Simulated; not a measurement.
# C8H14Si: single points with varied inputs, part 2 of 2

Gaussian basis; the settings change from run to run.

**7. B97M-V/def2-SVPD**

Options: atoms shaken by 0.15 Å.

in.yaml

```yaml
crystal:
  periodic: [false, false, false]
  atoms:
    - {symbol: C, position_ang: [0.335672, -1.467421, -1.974615]}
    - {symbol: Si, position_ang: [-0.176518, -0.914200, -0.348186]}
    - {symbol: C, position_ang: [1.671374, -1.248092, 0.601036]}
    - {symbol: C, position_ang: [-1.404371, -1.697320, 0.303442]}
    - {symbol: C, position_ang: [-0.650435, 0.875879, -0.300202]}
    - {symbol: C, position_ang: [0.482738, 1.780294, -0.642762]}
    - {symbol: C, position_ang: [0.765792, 2.562181, 0.019938]}
    - {symbol: C, position_ang: [0.260765, 2.157426, 1.654853]}
    - {symbol: C, position_ang: [-0.860517, 1.678981, 1.227862]}
    - {symbol: H, position_ang: [1.031495, -0.887637, -2.472732]}
    - {symbol: H, position_ang: [-0.869554, -1.328980, -2.418616]}
    - {symbol: H, position_ang: [0.728904, -2.490771, -1.979549]}
    - {symbol: H, position_ang: [1.335111, -0.735388, 1.562611]}
    - {symbol: H, position_ang: [1.610572, -2.008856, 1.015352]}
    - {symbol: H, position_ang: [2.271384, -0.612688, 0.204919]}
    - {symbol: H, position_ang: [-1.339722, -2.930908, 0.416235]}
    - {symbol: H, position_ang: [-1.633076, -1.471030, 1.612069]}
    - {symbol: H, position_ang: [-2.328270, -1.892951, -0.006442]}
    - {symbol: H, position_ang: [-1.727524, 0.696368, -0.798219]}
    - {symbol: H, position_ang: [0.754872, 1.804900, -1.698547]}
    - {symbol: H, position_ang: [1.635723, 3.453701, 0.243401]}
    - {symbol: H, position_ang: [0.514920, 2.970271, 2.432086]}
    - {symbol: H, position_ang: [-1.674230, 0.898341, 1.713136]}
basis:
  gaussian: {orbitals: def2-SVPD}
hamiltonian: {xc: {name: B97M-V}}
output: {forces: true}
```

Command:

```
dft run in.yaml --threads 4 --pin off --events-out ev --progress --plain --max-ram 46080MiB --backend cuda --devices 0, --max-vram 37GiB
```

What it wrote:

```text
Functional definition: B97M-V
  name "B97M-V"
  cite "Mardirossian & Head-Gordon, J. Chem. Phys. 142, 074111 (2015) doi:10.1063/1.4907719"
  cite "Becke, J. Chem. Phys. 107, 8554 (1997) doi:10.1063/1.475007"
  cite "Vydrov & Van Voorhis, J. Chem. Phys. 133, 244103 (2010) doi:10.1063/1.3521275"
  # Of w^i u^j: cxij and so on, Table III.
  parameter cx00 = 1.000
  parameter cx01 = 1.308
  parameter cx02 = 1.901
  parameter cx10 = 0.416
  parameter cx11 = 3.070
  parameter css00 = 1.000
  parameter css02 = -1.855
  parameter css10 = -5.668
  parameter css32 = -20.497
  parameter css42 = -20.364
  parameter cos00 = 1.000
  parameter cos01 = 1.573
  parameter cos03 = -6.298
  parameter cos10 = 2.535
  parameter cos32 = -6.427
  parameter b = 6.0
  parameter c = 0.01
  gx(w, u) = cx00 + cx01*u + cx02*u^2 + (cx10 + cx11*u)*w
  gss(w, u) = css00 + css02*u^2 + css10*w + (css32*w^3 + css42*w^4)*u^2
  gos(w, u) = cos00 + cos01*u + cos03*u^3 + cos10*w + cos32*w^3*u^2
  exchange = spin_sum(e_x_unif_s*gx(b97_w, b97_u_x))
  correlation = spin_sum(e_c_pw_mod_same_spin*gss(b97_w, b97_u_same))
      + integral(e_c_pw_mod_opposite_spin*gos(b97_w_opposite, b97_u_opposite)) + vv10(b, c)
2476 factors; their error is unknown
mean field evaluation 1: about -16351.1251 eV, gradient 1.0e2 eV
mean field evaluation 2: about -16304.1924 eV, gradient 1.6e2 eV
mean field evaluation 4: about -16376.9095 eV, gradient 1.3e1 eV
mean field evaluation 8: about -16377.3541 eV, gradient 1.2e-1 eV
mean field evaluation 16: about -16377.2395 eV, gradient 1.9e-3 eV
mean field -16377.23947695 eV, -601.8524498863 hartree, gradient 6.1e-5 eV, S^2 0.000000; 0 other end points of the search recorded, 0 dependent functions left out
the calculation of the forces begins
reference -16377.23957451 eV, -601.8524534715 hartree; 38, 38 occupied and 258, 258 virtual orbitals, 2476 factors
Total energy: -16377.23957451 eV, -601.8524534715 hartree
Atom 0 at     0.335672    -1.467421    -1.974615 Å, force    -5.019020    -0.936809    -1.082540 eV/Å
Atom 1 at    -0.176518    -0.914200    -0.348186 Å, force    10.060964     3.604715    -0.505145 eV/Å
Atom 2 at     1.671374    -1.248092     0.601036 Å, force    -8.377460    11.470531    -2.202808 eV/Å
Atom 3 at    -1.404371    -1.697320     0.303442 Å, force    -4.442898    -8.139974     9.989715 eV/Å
Atom 4 at    -0.650435     0.875879    -0.300202 Å, force    -1.597489     1.515111     2.643878 eV/Å
Atom 5 at     0.482738     1.780294    -0.642762 Å, force   -10.634170   -23.682859   -25.482871 eV/Å
Atom 6 at     0.765792     2.562181     0.019938 Å, force    14.107803    26.881007    27.548444 eV/Å
Atom 7 at     0.260765     2.157426     1.654853 Å, force     1.540320     5.536829    -2.090950 eV/Å
Atom 8 at    -0.860517     1.678981     1.227862 Å, force    -4.684575    -8.768156    -0.584065 eV/Å
Atom 9 at     1.031495    -0.887637    -2.472732 Å, force     1.199499     1.659568    -1.319728 eV/Å
Atom 10 at    -0.869554    -1.328980    -2.418616 Å, force     3.516037    -0.861404    -0.060795 eV/Å
Atom 11 at     0.728904    -2.490771    -1.979549 Å, force    -0.672790    -0.094791    -0.053543 eV/Å
Atom 12 at     1.335111    -0.735388     1.562611 Å, force     0.502768     0.560936    -0.622983 eV/Å
Atom 13 at     1.610572    -2.008856     1.015352 Å, force     0.849978   -14.363042     5.650642 eV/Å
Atom 14 at     2.271384    -0.612688     0.204919 Å, force     5.064619     3.048257    -2.747595 eV/Å
Atom 15 at    -1.339722    -2.930908     0.416235 Å, force     1.042778     2.633959    -0.161167 eV/Å
Atom 16 at    -1.633076    -1.471030     1.612069 Å, force     0.882946    -0.316040    -3.977238 eV/Å
Atom 17 at    -2.328270    -1.892951    -0.006442 Å, force    -4.563771     0.629043    -2.020966 eV/Å
Atom 18 at    -1.727524     0.696368    -0.798219 Å, force     2.299970     1.624641     0.138788 eV/Å
Atom 19 at     0.754872     1.804900    -1.698547 Å, force     0.266960    -0.280494    -0.304047 eV/Å
Atom 20 at     1.635723     3.453701     0.243401 Å, force    -2.430891    -2.578343    -1.811578 eV/Å
Atom 21 at     0.514920     2.970271     2.432086 Å, force    -0.392577    -1.945993    -0.793755 eV/Å
Atom 22 at    -1.674230     0.898341     1.713136 Å, force     1.480999     2.803309    -0.149692 eV/Å
Dipole moment:    -0.241772    -0.144858    -0.070156 e Å
```

Wall time 4.4 s (1 × H100 (card shared with other runs) with 4 threads of AMD EPYC 7R13, shared host); peak host memory 1.1 GiB.

Largest force 40.994 eV/Å, dipole 1.40 D.

**8. SPW92/def2-SVPD**

Set apart from the defaults: a point charge of 2.00 e beside it, high accuracy.

in.yaml

```yaml
crystal:
  periodic: [false, false, false]
  atoms:
    - {symbol: C, position_ang: [0.148032, -1.385760, -2.014612]}
    - {symbol: Si, position_ang: [-0.142010, -0.831394, -0.247947]}
    - {symbol: C, position_ang: [1.416458, -1.029053, 0.760424]}
    - {symbol: C, position_ang: [-1.533580, -1.843527, 0.494783]}
    - {symbol: C, position_ang: [-0.699064, 1.008613, -0.286140]}
    - {symbol: C, position_ang: [0.432821, 1.810755, -0.791015]}
    - {symbol: C, position_ang: [0.936053, 2.547747, 0.225846]}
    - {symbol: C, position_ang: [0.133691, 2.329894, 1.406563]}
    - {symbol: C, position_ang: [-0.859054, 1.459805, 1.110381]}
    - {symbol: H, position_ang: [0.975923, -0.839255, -2.472652]}
    - {symbol: H, position_ang: [-0.740823, -1.232741, -2.632612]}
    - {symbol: H, position_ang: [0.394283, -2.450898, -2.046645]}
    - {symbol: H, position_ang: [1.268999, -0.691632, 1.788079]}
    - {symbol: H, position_ang: [1.710964, -2.082133, 0.786950]}
    - {symbol: H, position_ang: [2.241383, -0.456382, 0.332525]}
    - {symbol: H, position_ang: [-1.293463, -2.909933, 0.458607]}
    - {symbol: H, position_ang: [-1.705817, -1.576749, 1.540253]}
    - {symbol: H, position_ang: [-2.469960, -1.696390, -0.050146]}
    - {symbol: H, position_ang: [-1.604971, 1.008407, -0.901600]}
    - {symbol: H, position_ang: [0.810043, 1.765936, -1.803499]}
    - {symbol: H, position_ang: [1.802275, 3.194415, 0.174381]}
    - {symbol: H, position_ang: [0.309845, 2.789332, 2.370448]}
    - {symbol: H, position_ang: [-1.627228, 1.103844, 1.783130]}
basis:
  gaussian: {orbitals: def2-SVPD, point_charges: [{charge: 2.00, position_ang: [6.421, -0.143, -0.817]}]}
hamiltonian: {xc: {name: SPW92}}
accuracy: high
output: {forces: true}
```

Same command.

What it wrote, cut to the lines that bear on the results:

```text
Functional definition: SPW92
  name "SPW92"
  cite "Dirac, Proc. Camb. Phil. Soc. 26, 376 (1930) doi:10.1017/S0305004100016108"
  cite "Slater, Phys. Rev. 81, 385 (1951) doi:10.1103/PhysRev.81.385"
  cite "Perdew & Wang, Phys. Rev. B 45, 13244 (1992) doi:10.1103/PhysRevB.45.13244"
[...]
5921 factors; integrals over basis functions are off by at most 5.1e-9 eV
[...]
mean field -16282.96671940 eV, -598.3879899467 hartree, gradient 9.5e-8 eV, S^2 0.000000; 0 other end points of the search recorded, 0 dependent functions left out
[...]
reference -16282.96672571 eV, -598.3879901786 hartree; 38, 38 occupied and 258, 258 virtual orbitals, 5921 factors
Total energy: -16282.96672571 eV, -598.3879901786 hartree
Atom 0 at     0.148032    -1.385760    -2.014612 Å, force     0.102737     0.154257     0.620822 eV/Å
[...]
Atom 13 at     1.710964    -2.082133     0.786950 Å, force     0.049668    -0.574381     0.026502 eV/Å
Atom 14 at     2.241383    -0.456382     0.332525 Å, force     0.499856     0.528484    -0.344079 eV/Å
Atom 15 at    -1.293463    -2.909933     0.458607 Å, force     0.103880    -0.525671    -0.023206 eV/Å
Atom 16 at    -1.705817    -1.576749     1.540253 Å, force    -0.095884     0.146089     0.527431 eV/Å
Atom 17 at    -2.469960    -1.696390    -0.050146 Å, force    -0.419289     0.110077    -0.296014 eV/Å
Atom 18 at    -1.604971     1.008407    -0.901600 Å, force    -0.471547    -0.096273    -0.330826 eV/Å
Atom 19 at     0.810043     1.765936    -1.803499 Å, force     0.156435     0.004753    -0.702040 eV/Å
Atom 20 at     1.802275     3.194415     0.174381 Å, force     0.490541     0.513786    -0.044240 eV/Å
Atom 21 at     0.309845     2.789332     2.370448 Å, force     0.051745     0.307730     0.572060 eV/Å
Atom 22 at    -1.627228     1.103844     1.783130 Å, force    -0.502155    -0.200632     0.400040 eV/Å
Dipole moment:    -0.780140    -0.264323     0.046292 e Å
```

Run time: 8.5 s. Hardware: 1 × H100 (card shared with other runs) with 4 threads of AMD EPYC 7R13, shared host; peak host memory 1.4 GiB.

Largest force 0.805 eV/Å, dipole 3.96 D.

**9. B97M-V/6-31++G****

Options: unrestricted orbitals, relativity set to none.

Changes to in.yaml since step 8:

```diff
@@ -27,5 +27,5 @@
 basis:
-  gaussian: {orbitals: def2-SVPD, point_charges: [{charge: 2.00, position_ang: [6.421, -0.143, -0.817]}]}
-hamiltonian: {xc: {name: SPW92}}
-accuracy: high
+  gaussian: {orbitals: "6-31++G**"}
+magnetization: {spin_polarized: true, initial_magnetization: 0}
+hamiltonian: {xc: {name: B97M-V}, pseudopotentials: {relativity: none}}
 output: {forces: true}
```

Command:

```
dft run in.yaml --threads 4 --pin off --events-out ev --progress --plain --max-ram 46080MiB --backend cpu
```

What it wrote, cut to the lines that bear on the results:

```text
Functional definition: B97M-V
  name "B97M-V"
  cite "Mardirossian & Head-Gordon, J. Chem. Phys. 142, 074111 (2015) doi:10.1063/1.4907719"
  cite "Becke, J. Chem. Phys. 107, 8554 (1997) doi:10.1063/1.475007"
  cite "Vydrov & Van Voorhis, J. Chem. Phys. 133, 244103 (2010) doi:10.1063/1.3521275"
  # Of w^i u^j: cxij and so on, Table III.
[...]
  gx(w, u) = cx00 + cx01*u + cx02*u^2 + (cx10 + cx11*u)*w
  gss(w, u) = css00 + css02*u^2 + css10*w + (css32*w^3 + css42*w^4)*u^2
  gos(w, u) = cos00 + cos01*u + cos03*u^3 + cos10*w + cos32*w^3*u^2
[...]
      + integral(e_c_pw_mod_opposite_spin*gos(b97_w_opposite, b97_u_opposite)) + vv10(b, c)
2637 factors; their error is unknown
[...]
mean field -16401.34847712 eV, -602.7384393007 hartree, gradient 4.3e-5 eV, S^2 0.000000; 0 other end points of the search recorded, 0 dependent functions left out
[...]
Atom 13 at     1.710964    -2.082133     0.786950 Å, force     0.013498     0.071428     0.020980 eV/Å
Atom 14 at     2.241383    -0.456382     0.332525 Å, force    -0.016319    -0.039105     0.050604 eV/Å
Atom 15 at    -1.293463    -2.909933     0.458607 Å, force    -0.047219     0.049136     0.018734 eV/Å
Atom 16 at    -1.705817    -1.576749     1.540253 Å, force    -0.021490    -0.036785    -0.047643 eV/Å
Atom 17 at    -2.469960    -1.696390    -0.050146 Å, force     0.029754    -0.031813     0.052067 eV/Å
Atom 18 at    -1.604971     1.008407    -0.901600 Å, force     0.017452     0.023966     0.016498 eV/Å
Atom 19 at     0.810043     1.765936    -1.803499 Å, force    -0.023971    -0.011784     0.054647 eV/Å
Atom 20 at     1.802275     3.194415     0.174381 Å, force    -0.055407    -0.045037     0.015496 eV/Å
Atom 21 at     0.309845     2.789332     2.370448 Å, force     0.000480    -0.029712    -0.066733 eV/Å
Atom 22 at    -1.627228     1.103844     1.783130 Å, force     0.042801     0.007018    -0.042349 eV/Å
Dipole moment:    -0.028606    -0.228392    -0.061734 e Å
```

It took 27 s on 4 threads of AMD EPYC 7R13, shared host; peak memory 1.1 GiB.

Largest force 0.380 eV/Å, dipole 1.14 D, ⟨S²⟩ 0.000.

**10. wB97X/6-31G***

This run has charge -1, multiplicity 2, atoms shaken by 0.08 Å.

in.yaml

```yaml
crystal:
  periodic: [false, false, false]
  atoms:
    - {symbol: C, position_ang: [0.185020, -1.352630, -1.988402]}
    - {symbol: Si, position_ang: [-0.131014, -0.755527, -0.265853]}
    - {symbol: C, position_ang: [1.431158, -1.028992, 0.759222]}
    - {symbol: C, position_ang: [-1.506338, -2.003740, 0.338436]}
    - {symbol: C, position_ang: [-0.609317, 1.127539, -0.276002]}
    - {symbol: C, position_ang: [0.531081, 1.735734, -0.806291]}
    - {symbol: C, position_ang: [0.874302, 2.597373, 0.262011]}
    - {symbol: C, position_ang: [0.022651, 2.317971, 1.469809]}
    - {symbol: C, position_ang: [-0.935044, 1.535943, 1.124018]}
    - {symbol: H, position_ang: [0.949951, -0.934123, -2.507751]}
    - {symbol: H, position_ang: [-0.765457, -1.435233, -2.627261]}
    - {symbol: H, position_ang: [0.369940, -2.529770, -2.045142]}
    - {symbol: H, position_ang: [1.321354, -0.582648, 1.721250]}
    - {symbol: H, position_ang: [1.660628, -1.922238, 0.793376]}
    - {symbol: H, position_ang: [2.277996, -0.392091, 0.195470]}
    - {symbol: H, position_ang: [-1.397986, -2.825628, 0.704810]}
    - {symbol: H, position_ang: [-1.687060, -1.539239, 1.554699]}
    - {symbol: H, position_ang: [-2.406320, -1.667515, -0.086218]}
    - {symbol: H, position_ang: [-1.678053, 1.164941, -0.963701]}
    - {symbol: H, position_ang: [1.004674, 1.658530, -1.676095]}
    - {symbol: H, position_ang: [1.825189, 3.294957, 0.194056]}
    - {symbol: H, position_ang: [0.298799, 2.768396, 2.389801]}
    - {symbol: H, position_ang: [-1.675565, 1.105459, 1.888925]}
basis:
  gaussian: {orbitals: "6-31G*"}
total_charge: -1
magnetization: {spin_polarized: true, initial_magnetization: 1}
hamiltonian: {xc: {name: wB97X}}
```

The command is unchanged.

What it wrote, cut to the lines that bear on the results:

```text
Functional definition: wB97X
  name "wB97X"
  cite "Chai & Head-Gordon, J. Chem. Phys. 128, 084106 (2008) doi:10.1063/1.2834918"
  cite "Becke, J. Chem. Phys. 107, 8554 (1997) doi:10.1063/1.475007"
[...]
  # The coefficients of nought are those of the uniform gas.
[...]
      + exact_x_lr(omega)
[...]
      + integral(e_c_pw_opposite_spin*poly(b97_u_opposite, 1, cos1, cos2, cos3, cos4))
1764 factors; integrals over basis functions are off by at most 8.4e-4 eV
477 factors; integrals over basis functions are off by at most 4.2e-6 eV
[...]
mean field -16392.67723196 eV, -602.4197769186 hartree, gradient 5.9e-5 eV, S^2 0.763519; 0 other end points of the search recorded, 0 dependent functions left out
reference -16392.67720171 eV, -602.4197758072 hartree; 39, 38 occupied and 128, 129 virtual orbitals, 1764 factors
Total energy: -16392.67720171 eV, -602.4197758072 hartree
```

Wall time 13 s (4 threads of AMD EPYC 7R13, shared host); peak memory 1.2 GiB.

⟨S²⟩ 0.764.

**11. The runs in one table**

```
            level  charge  multiplicity               geometry  functions  energy (eV)   time
r2SCAN/def2-mTZVP       0             1                relaxed        216   -16398.756    6 s
  SVWN5/6-31++G**       0             1  relaxed, point charge        259   -16291.404   17 s
 CAM-B3LYP/STO-3G       0             1                relaxed         63   -16203.756  3.5 s
    wB97X/cc-pVDZ       1             2                 shaken        200   -16384.304   15 s
  B97/def2-mTZVPP       0             3                relaxed        249   -16397.936   24 s
 B97M-V/def2-SVPD       0             1                 shaken        296   -16377.240  4.4 s
  SPW92/def2-SVPD       0             1  relaxed, point charge        296   -16282.967  8.5 s
 B97M-V/6-31++G**       0             1                relaxed        259   -16401.349   27 s
     wB97X/6-31G*      -1             2                 shaken        167   -16392.677   13 s
```

**12. Outcome**

This closing draws on all 2 parts.

```
                                         quantity                    value
                                             runs                        9
                                         quickest  CAM-B3LYP/STO-3G, 3.5 s
                                          slowest   B97M-V/6-31++G**, 27 s
spread of total energies, same state and geometry                 197.6 eV
                  dipole, same state and geometry           1.13 to 1.39 D
```

B97M-V/6-31++G** took 8 times as long as CAM-B3LYP/STO-3G. The jobs differ in tasks and options as well as level. The totals spread over 198 eV; they can't be compared across methods or bases. At the PBE0-D4/def2-TZVP geometry and in the same state, the sound runs without point charges leave forces up to 2.08 eV/Å (CAM-B3LYP/STO-3G), against 41.0 eV/Å where the atoms were moved. At that geometry and state the dipole changes by 23 % between the lowest and highest value.
